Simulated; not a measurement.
# Si2Ge (triplet): wave-function methods side by side, cc-pVDZ

How much of the correlation energy of Si2Ge (triplet) does each wave-function method recover here?

Program: an electronic-structure code, Gaussian basis. Level of theory: cc-pVDZ, core rule «outside noble gas», up to 24 orbitals frozen. These are calculated values, not measurements.

The runs, in order: UHF; CCSD(T) on ROHF; CCSD(T) on UHF; BCCD(T) on ROHF; CISD as a restricted active space (open shells left free, so some higher excitations enter); CCSDT(Q) on ROHF; CCSDT(Q) on UHF; CASSCF and MRCISD+Q, 10 electrons in 10 orbitals; CASSCF and NEVPT2, 10 electrons in 10 orbitals.

14 further runs of the same task are left out: 7 that didn't finish, 7 set aside as unsound or not needed. Runs told in other sessions of the task aren't counted.

**1. The system**

The geometry is a PBE0/def2-TZVP stationary point (not a proven minimum) of the parent state, kept for this charge and spin. No spin-orbit coupling is included. The filled d shell of Ge may be among the frozen orbitals whatever the setting's name suggests.

3 atoms, charge 0, spin multiplicity 3.

Atoms are counted from 1 here; the program's logs count them from 0.

Bond lengths: Ge1–Si2 2.237 Å, Si2–Si3 2.172 Å. Angles: Ge1–Si2–Si3 80.7°.

In the tables R marks a restricted open-shell determinant and U an unrestricted one; 'frontier' is the active space of 10 electrons in 10 orbitals; energies count from the table's Hartree-Fock row.

**2. UHF**

in.yaml

```yaml
crystal:
  periodic: [false, false, false]
  atoms:
    - {symbol: Ge, position_ang: [0.000000, -0.175116, 0.997636]}
    - {symbol: Si, position_ang: [0.000000, 1.184137, -0.778505]}
    - {symbol: Si, position_ang: [0.000000, -0.731220, -1.801770]}
basis:
  gaussian: {orbitals: cc-pVDZ}
magnetization: {spin_polarized: true, initial_magnetization: 2}
hamiltonian: {xc: hf}
output: {orbitals: {seedname: orbitals}}
```

On the command line:

```sh
> dft run in.yaml --threads 1 --pin off --events-out ev --progress --plain --max-ram 2393MiB
```

Standard output (excerpt; [...] marks lines left out):

```text
Functional definition: HF
  name "HF"
  cite "Fock, Z. Phys. 61, 126 (1930) doi:10.1007/BF01340294"
  parent pbe
[...]
699 factors; integrals over basis functions are off by at most 8.2e-4 eV
[...]
mean field -72194.15131176 eV, -2653.0861257537 hartree, gradient 5.9e-6 eV, S^2 2.261540; 5 other end points of the search recorded, 0 dependent functions left out
reference -72194.15131176 eV, -2653.0861257537 hartree; 31, 29 occupied and 32, 34 virtual orbitals, 699 factors
Total energy: -72194.15131176 eV, -2653.0861257537 hartree
```

Run time: 19 s. Hardware: 1 thread of Arm Neoverse V2, shared host.

From the report: ⟨S²⟩ of the determinant 2.262 (pure triplet: 2.00).

**3. CCSD(T) on ROHF**

in.yaml, as its differences from that of step 2:

```diff
@@ -8,4 +8,3 @@
   gaussian: {orbitals: cc-pVDZ}
-magnetization: {spin_polarized: true, initial_magnetization: 2}
-hamiltonian: {xc: hf}
-output: {orbitals: {seedname: orbitals}}
+magnetization: {spin_polarized: false, initial_magnetization: 2}
+correlation: {method: ccsd_t, electrons: outside_noble_gas}
```

The command is unchanged.

Standard output (excerpt; [...] marks lines left out):

```text
Functional definition: HF
  name "HF"
  cite "Fock, Z. Phys. 61, 126 (1930) doi:10.1007/BF01340294"
  parent pbe
[...]
699 factors; integrals over basis functions are off by at most 8.2e-4 eV
[...]
mean field -72193.88153254 eV, -2653.0762115505 hartree, gradient 2.4e-6 eV, S^2 2.000000; 24 other end points of the search recorded, 0 dependent functions left out
[...]
determinant -72193.88153254 eV, -2653.0762115505 hartree, with singles and doubles -72201.30101010 eV, -2653.3488723217 hartree
determinant -72193.72931169 eV, -2653.0706175371 hartree, with singles and doubles -72200.70017532 eV, -2653.3267920506 hartree
determinant -72193.70195905 eV, -2653.0696123462 hartree, with singles and doubles -72200.86513215 eV, -2653.3328541023 hartree
determinant -72193.17783120 eV, -2653.0503510031 hartree, with singles and doubles -72200.03926837 eV, -2653.3025041681 hartree
[...]
determinant -72190.76404046 eV, -2652.9616458297 hartree, with singles and doubles -72198.55122883 eV, -2653.2478197238 hartree
determinant -72190.70048573 eV, -2652.9593102362 hartree, with singles and doubles -72198.00004332 eV, -2653.2275640299 hartree
determinant -72193.88153254 eV, -2653.0762115505 hartree, with singles and doubles -72201.30050201 eV, -2653.3488536498 hartree
determinant -72193.70195905 eV, -2653.0696123462 hartree, with singles and doubles -72200.81897188 eV, -2653.3311577438 hartree
24 core orbitals not correlated: weight in the atoms' cores, before any rotation towards them, 1.000 or more for the frozen orbitals, at most 0.000 for the correlated occupied ones
reference -72193.88153254 eV, -2653.0762115505 hartree; 7, 5 occupied and 32, 34 virtual orbitals, 699 factors
second order -6.69359461 eV of doubles, -0.10752850 eV of singles
cycle   1  -7.41897192 eV  change   -2.5e-6 eV  update   3.5e-6
perturbative correction -0.55194823 eV, -0.0202837232 hartree
Total energy: -72201.85245269 eV, -2653.3691374631 hartree
```

It took 58 s on 1 thread of Arm Neoverse V2, shared host.

From the report: correlation -7.9709 eV; T1 0.030; largest double amplitude 0.09.

**4. CCSD(T) on UHF**

in.yaml, as its differences from that of step 3:

```diff
@@ -8,3 +8,3 @@
   gaussian: {orbitals: cc-pVDZ}
-magnetization: {spin_polarized: false, initial_magnetization: 2}
+magnetization: {spin_polarized: true, initial_magnetization: 2}
 correlation: {method: ccsd_t, electrons: outside_noble_gas}
```

The command is unchanged.

Standard output (excerpt; [...] marks lines left out):

```text
Functional definition: HF
  name "HF"
  cite "Fock, Z. Phys. 61, 126 (1930) doi:10.1007/BF01340294"
  parent pbe
[...]
699 factors; integrals over basis functions are off by at most 8.2e-4 eV
[...]
mean field -72194.15131176 eV, -2653.0861257537 hartree, gradient 1.7e-7 eV, S^2 2.261539; 31 other end points of the search recorded, 0 dependent functions left out
determinant -72194.15131176 eV, -2653.0861257537 hartree, with singles and doubles -72201.21633571 eV, -2653.3457605952 hartree
determinant -72194.14964137 eV, -2653.0860643683 hartree, with singles and doubles -72201.23507405 eV, -2653.3464492165 hartree
determinant -72194.13545979 eV, -2653.0855432048 hartree, with singles and doubles -72201.24747536 eV, -2653.3469049561 hartree
determinant -72194.12123571 eV, -2653.0850204794 hartree, with singles and doubles -72201.21539852 eV, -2653.3457261542 hartree
[...]
determinant -72194.13545979 eV, -2653.0855432048 hartree, with singles and doubles -72201.29424298 eV, -2653.3486236346 hartree
determinant -72194.12123571 eV, -2653.0850204794 hartree, with singles and doubles -72201.27081533 eV, -2653.3477626842 hartree
determinant -72194.08568230 eV, -2653.0837139156 hartree, with singles and doubles -72201.30753146 eV, -2653.3491119770 hartree
determinant -72193.98002563 eV, -2653.0798311048 hartree, with singles and doubles -72200.80879980 eV, -2653.3307839269 hartree
[...]
24 core orbitals not correlated: weight in the atoms' cores, before any rotation towards them, 1.000 or more for the frozen orbitals, at most 0.000 for the correlated occupied ones
reference -72194.08568230 eV, -2653.0837139156 hartree; 7, 5 occupied and 32, 34 virtual orbitals, 699 factors
second order -6.41745955 eV of doubles, -0.00000000 eV of singles
cycle   1  -7.22184547 eV  change    3.7e-6 eV  update   6.3e-6
perturbative correction -0.53541456 eV, -0.0196761222 hartree
Total energy: -72201.84294233 eV, -2653.3687879638 hartree
```

Run time: 1.9 min. Hardware: 1 thread of Arm Neoverse V2, shared host.

From the report: ⟨S²⟩ of the determinant 2.118 (pure triplet: 2.00); correlation -7.7573 eV; T1 0.043; largest double amplitude 0.09.

**5. BCCD(T) on ROHF**

in.yaml, as its differences from that of step 4:

```diff
@@ -8,3 +8,3 @@
   gaussian: {orbitals: cc-pVDZ}
-magnetization: {spin_polarized: true, initial_magnetization: 2}
-correlation: {method: ccsd_t, electrons: outside_noble_gas}
+magnetization: {spin_polarized: false, initial_magnetization: 2}
+correlation: {method: bccd_t, electrons: outside_noble_gas}
```

Launched as before.

Standard output (excerpt; [...] marks lines left out):

```text
Functional definition: HF
  name "HF"
  cite "Fock, Z. Phys. 61, 126 (1930) doi:10.1007/BF01340294"
  parent pbe
[...]
699 factors; integrals over basis functions are off by at most 8.2e-4 eV
[...]
mean field -72193.88153254 eV, -2653.0762115505 hartree, gradient 2.4e-6 eV, S^2 2.000000; 24 other end points of the search recorded, 0 dependent functions left out
[...]
determinant -72193.88153254 eV, -2653.0762115505 hartree, with singles and doubles -72201.30101010 eV, -2653.3488723217 hartree
determinant -72193.72931169 eV, -2653.0706175371 hartree, with singles and doubles -72200.70017532 eV, -2653.3267920506 hartree
determinant -72193.70195905 eV, -2653.0696123462 hartree, with singles and doubles -72200.86513215 eV, -2653.3328541023 hartree
determinant -72193.17783120 eV, -2653.0503510031 hartree, with singles and doubles -72200.03926837 eV, -2653.3025041681 hartree
[...]
determinant -72190.70048573 eV, -2652.9593102362 hartree, with singles and doubles -72198.00004332 eV, -2653.2275640299 hartree
determinant -72193.88153254 eV, -2653.0762115505 hartree, with singles and doubles -72201.30050201 eV, -2653.3488536498 hartree
determinant -72193.70195905 eV, -2653.0696123462 hartree, with singles and doubles -72200.81897188 eV, -2653.3311577438 hartree
24 core orbitals not correlated: weight in the atoms' cores, before any rotation towards them, 1.000 or more for the frozen orbitals, at most 0.000 for the correlated occupied ones
reference -72193.88153254 eV, -2653.0762115505 hartree; 7, 5 occupied and 32, 34 virtual orbitals, 699 factors
second order -6.69359461 eV of doubles, -0.10752850 eV of singles
cycle   1  -7.38969220 eV  change    2.9e-2 eV  update   1.3e-2
[...]
cycle  15  -7.39479078 eV  change   -2.0e-6 eV  update   1.1e-5
perturbative correction -0.57995485 eV, -0.0213129477 hartree
Total energy: -72201.85627818 eV, -2653.3692780471 hartree
```

It took 58 s on 1 thread of Arm Neoverse V2, shared host.

From the report: correlation -7.9747 eV; largest double amplitude 0.09.

**6. CISD as a restricted active space (open shells left free, so some higher excitations enter)**

in.yaml, as its differences from that of step 5:

```diff
@@ -9,2 +9,2 @@
 magnetization: {spin_polarized: false, initial_magnetization: 2}
-correlation: {method: bccd_t, electrons: outside_noble_gas}
+correlation: {active_space: {ras: {orbitals: [5, 2, 32], electrons: 12, max_holes: 2, max_particles: 2}, fixed_orbitals: true}}
```

Launched as before.

Standard output (excerpt; [...] marks lines left out):

```text
Functional definition: HF
  name "HF"
  cite "Fock, Z. Phys. 61, 126 (1930) doi:10.1007/BF01340294"
  parent pbe
[...]
699 factors; integrals over basis functions are off by at most 8.2e-4 eV
[...]
mean field -72193.88153254 eV, -2653.0762115505 hartree, gradient 2.4e-6 eV, S^2 2.000000; 16 other end points of the search recorded, 0 dependent functions left out
reference -72193.88153254 eV, -2653.0762115505 hartree; 31, 29 occupied and 32, 34 virtual orbitals, 699 factors
state -72200.40728610 eV, -2653.3160285703 hartree
Total energy: -72200.40728610 eV, -2653.3160285703 hartree
```

Wall time 12 s (1 thread of Arm Neoverse V2, shared host).

From the report: 116,355 determinants.

(Continued in part 2 of 2.)
